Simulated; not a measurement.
**Molecular dynamics of Mg7Si8O24**

The input (input.yaml):

```yaml
accuracy: low
crystal:
  lattice:
    - [0.0, 6.9003, 4.7786]
    - [4.9293, 0.0, 4.7786]
    - [4.9293, 6.9003, 0.0]
  atoms:
    - { symbol: Mg, position: [0.57956562, 0.39260585, 0.66842602] }
    - { symbol: Mg, position: [0.91193952, 0.11999625, 0.83760246] }
    - { symbol: Mg, position: [0.38133341, 0.08936882, 0.36992861] }
    - { symbol: Si, position: [0.75749159, 0.23938476, 0.243061] }
    - { symbol: Si, position: [-0.00256148, -0.00792206, 0.50869178] }
    - { symbol: Si, position: [0.25386934, 0.24806512, 0.7535774] }
    - { symbol: Si, position: [0.49966309, 0.01246785, -0.00315217] }
    - { symbol: O, position: [0.94569508, 0.14012181, 0.30389709] }
    - { symbol: O, position: [0.56184746, 0.34383189, 0.18610877] }
    - { symbol: O, position: [0.65262876, 0.93988592, 0.09447274] }
    - { symbol: O, position: [0.81273955, 0.57119527, 0.42351206] }
    - { symbol: O, position: [0.24639056, 0.47155892, 0.81157275] }
    - { symbol: O, position: [0.06667879, 0.22723028, 0.49129556] }
    - { symbol: O, position: [0.46427419, 0.74577884, 0.47011417] }
    - { symbol: O, position: [0.22820546, 0.57808345, 0.22934216] }
    - { symbol: O, position: [0.27435327, 0.02157509, 0.6829205] }
    - { symbol: O, position: [0.44905214, 0.27926083, -0.01211181] }
    - { symbol: O, position: [0.01296943, 0.7836511, 0.03461527] }
    - { symbol: O, position: [0.27346889, 0.94592529, 0.28058962] }
    - { symbol: Mg, position: [0.09912156, 0.890452, 0.15353927] }
    - { symbol: Mg, position: [0.39240504, 0.62062133, 0.35543154] }
    - { symbol: Mg, position: [0.90713061, 0.58821507, 0.85583723] }
    - { symbol: Mg, position: [0.6138543, 0.89019542, 0.62525549] }
    - { symbol: Si, position: [0.23688033, 0.73834192, 0.77888082] }
    - { symbol: Si, position: [0.50184831, 0.49808817, 0.00621458] }
    - { symbol: Si, position: [0.75671085, 0.73377013, 0.24098959] }
    - { symbol: Si, position: [0.0082049, 0.5120695, 0.470184] }
    - { symbol: O, position: [0.43884771, 0.66289932, 0.8150763] }
    - { symbol: O, position: [0.04912445, 0.83673555, 0.71059653] }
    - { symbol: O, position: [0.16997112, 0.43134453, 0.5945668] }
    - { symbol: O, position: [0.36250072, 0.056484, 0.88753922] }
    - { symbol: O, position: [0.70343377, 0.97744666, 0.316695] }
    - { symbol: O, position: [0.56575866, 0.72022411, 1.00107715] }
    - { symbol: O, position: [0.95829358, 0.21310449, 0.98613973] }
    - { symbol: O, position: [0.73210217, 0.0604011, 0.72552204] }
    - { symbol: O, position: [0.77180169, 0.53516425, 0.16131844] }
    - { symbol: O, position: [0.93082562, 0.76628846, 0.52176727] }
    - { symbol: O, position: [0.53190571, 0.28216846, 0.50810642] }
    - { symbol: O, position: [0.79205738, 0.45199784, 0.75973118] }
basis:
  ecutwfc: 420.0
kpoints:
  mp_grid: { grid: [2, 2, 2] }
hamiltonian:
  xc: pbe
  dispersion: d3bj
scf:
  occupations: { method: fermi_dirac, width: 0.05 }
  lower_state_search: "off"
md:
  timestep: 1
  n_steps: 270
  ensemble: nvt_nose_hoover
  temperature: 650.0
  initial_velocities: maxwell_boltzmann
  seed: 376266
  nose_hoover: { tau: 200.0, chain_length: 1 }
```

Command:

```bash
$ dft run input.yaml --threads 2 --pin off --max-ram 5120MiB --backend cpu --events-out ev --progress --plain --runs-dir out
```

It goes on from the last frame of an earlier run, with new velocities.

Output, in part (step lines):

```
md step     0: t =     0.00 fs  T =   650.0 K  F+E_penalty+E_count = -32214.79390317 eV  E_kin = 3.192722 eV  conserved = -32211.60118120 eV  (15 SCF iters)
md step     1: t =     1.00 fs  T =   654.3 K  F+E_penalty+E_count = -32214.81516245 eV  E_kin = 3.213990 eV  conserved = -32211.60117246 eV  (11 SCF iters)
md step     2: t =     2.00 fs  T =   656.7 K  F+E_penalty+E_count = -32214.82677141 eV  E_kin = 3.225641 eV  conserved = -32211.60112921 eV  (11 SCF iters)
md step     3: t =     3.00 fs  T =   657.3 K  F+E_penalty+E_count = -32214.82956897 eV  E_kin = 3.228483 eV  conserved = -32211.60108181 eV  (11 SCF iters)
md step     4: t =     4.00 fs  T =   656.2 K  F+E_penalty+E_count = -32214.82445388 eV  E_kin = 3.223388 eV  conserved = -32211.60105764 eV  (11 SCF iters)
md step     5: t =     5.00 fs  T =   653.7 K  F+E_penalty+E_count = -32214.81197286 eV  E_kin = 3.210888 eV  conserved = -32211.60107009 eV  (5 SCF iters)
md step     6: t =     6.00 fs  T =   649.6 K  F+E_penalty+E_count = -32214.79210347 eV  E_kin = 3.190967 eV  conserved = -32211.60111522 eV  (4 SCF iters)
md step     7: t =     7.00 fs  T =   644.0 K  F+E_penalty+E_count = -32214.76430857 eV  E_kin = 3.163107 eV  conserved = -32211.60117392 eV  (5 SCF iters)
[... lines left out ...]
```

The steps, from the saved trajectory:

```csv
time (fs),T (K),potential energy less start (eV),conserved less start (meV/atom)
0.0,650,0.000,0.00
9.0,627,0.112,0.00
18.0,504,0.717,0.03
27.0,540,0.546,0.04
36.0,703,-0.253,-0.03
45.0,572,0.396,0.04
54.0,529,0.614,0.00
63.0,474,0.891,0.04
72.0,533,0.606,0.02
81.0,589,0.346,0.02
90.0,659,0.018,0.02
99.0,718,-0.257,-0.01
108.0,592,0.376,0.02
117.0,469,0.993,0.04
126.0,546,0.629,-0.01
135.0,568,0.537,0.02
144.0,579,0.506,0.02
153.0,662,0.116,-0.01
162.0,641,0.246,0.03
171.0,620,0.371,0.02
180.0,575,0.617,0.04
189.0,598,0.525,0.02
198.0,615,0.465,0.02
207.0,555,0.789,0.03
216.0,568,0.747,0.02
225.0,619,0.526,0.02
234.0,658,0.366,0.03
243.0,701,0.189,0.01
252.0,615,0.640,0.02
261.0,543,1.024,0.05
270.0,599,0.776,0.03
```

The run went to its last step. The conserved energy stayed within 0.049 meV per atom of its start (net change 0.026 meV per atom), so the integration is sound. A run of 0.27 ps of so small a system gives no equilibrium averages. Limits of this set-up: coarse k mesh, low accuracy level.

Mean squared displacements from the first frame to the last, about the centre of mass: Mg 0.02 Å², Si 0.03 Å², O 0.03 Å².

Last frame:

```xyz
39
Lattice="0.0000 6.9003 4.7786 4.9293 0.0000 4.7786 4.9293 6.9003 0.0000" Properties=species:S:1:pos:R:3
Mg 5.129 8.511 4.693
Mg 4.709 12.013 4.816
Mg 2.175 5.266 2.178
Si 2.510 6.812 4.816
Si 2.562 3.332 0.146
Si 4.943 6.982 2.464
Si -0.017 3.452 2.325
O 2.230 8.605 5.298
O 2.577 5.162 4.237
O 5.141 5.249 7.660
O 4.889 8.646 6.799
O 6.453 7.324 3.198
O 3.571 3.954 1.407
O 5.892 6.612 5.534
O 3.917 3.084 3.848
O 3.488 6.677 1.499
O 1.301 3.262 3.336
O 4.056 0.218 4.013
O 5.897 3.832 5.611
Mg 5.189 1.727 4.718
Mg 4.816 5.279 4.796
Mg 7.118 11.940 7.116
Mg 7.487 8.404 7.306
Si 7.394 6.958 4.702
Si 2.444 3.441 4.678
Si 4.903 6.963 7.254
Si 4.936 3.412 2.431
O 7.187 8.562 5.270
O 7.481 5.303 4.363
O 5.092 5.237 2.834
O 4.628 8.602 1.893
O 6.375 7.239 8.198
O 8.436 10.835 6.186
O 5.905 13.404 5.742
O 3.889 9.891 3.914
O 3.450 6.432 6.213
O 6.484 10.095 8.040
O 3.861 7.278 3.835
O 6.032 10.702 5.726
```

Run time: 22 min on 2 threads of Intel(R) Xeon(R) 6975P-C (Granite Rapids) (shared host), peak memory 1.3 GiB.
